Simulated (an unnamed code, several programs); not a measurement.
InGaAg2Te4 (I-4) from a database of computed structures, relaxed with r2SCAN in the unnamed code (plane waves, PAW): the symmetry is I-4 (No. 82, tetragonal); conventional cell a = 6.437 Å, c = 12.510 Å, 32.40 Å³ an atom. In is surrounded by 4 Te at 2.82 Å; Ga is surrounded by 4 Te at 2.65 Å; Ag is surrounded by 4 Te at 2.81 Å; Ag is surrounded by 4 Te at 2.78 Å; Te is surrounded by 1 Ga at 2.65 Å and 2 Ag at 2.78–2.81 Å and 1 In at 2.82 Å. The cell was then scaled with its shape and fractional coordinates held, which makes it stiffer than a relaxed compression. Calculated for a static, non-magnetic cell.

```csv
V (Å³/atom),E (meV/atom)
30.452,18.10
32.395,0.00
33.367,3.95
34.339,14.71
```

Q: Pass a cubic E = c₀ + c₁u + c₂u² + c₃u³, with u = V − 32.638 Å³, through these points.

A: c₀ = 0.27, c₁ = +2.148, c₂ = 4.159, c₃ = -0.2536 (meV and Å³).

Q: Where is the minimum, and what bulk modulus follows?

A: dE/du = 0 at u = -0.252, so V₀ = 32.39 Å³. B = V₀ d²E/dV² = 32.39 × (2c₂ + 6c₃u) = 32.39 × 8.701 = 282 meV/Å³, and 1 meV/Å³ is 0.16022 GPa: 45 GPa. A third-order Birch-Murnaghan fit to all five points gives 32.38 Å³ and 45 GPa.

Q: Predict the energy and the pressure at the withheld volume, 31.423 Å³.

A: With u = -1.215: E ≈ 4.25 meV and P = −dE/dV ≈ +1.45 GPa. The run gives 4.19 meV and, from its stress, +1.44 GPa.

Cost: 5 of the runs behind this (r2SCAN single point; inputs of 8 atoms) took 31 to 35 s of wall time each (median 32 s), on 2 threads of Intel Xeon 6975P-C (Granite Rapids). Launch command: `dft run input.yaml --threads 2 --pin off --max-ram 3686MiB --backend cpu --events-out ev --progress --plain --runs-dir out`. The hosts were shared, and the unnamed code was a development build.
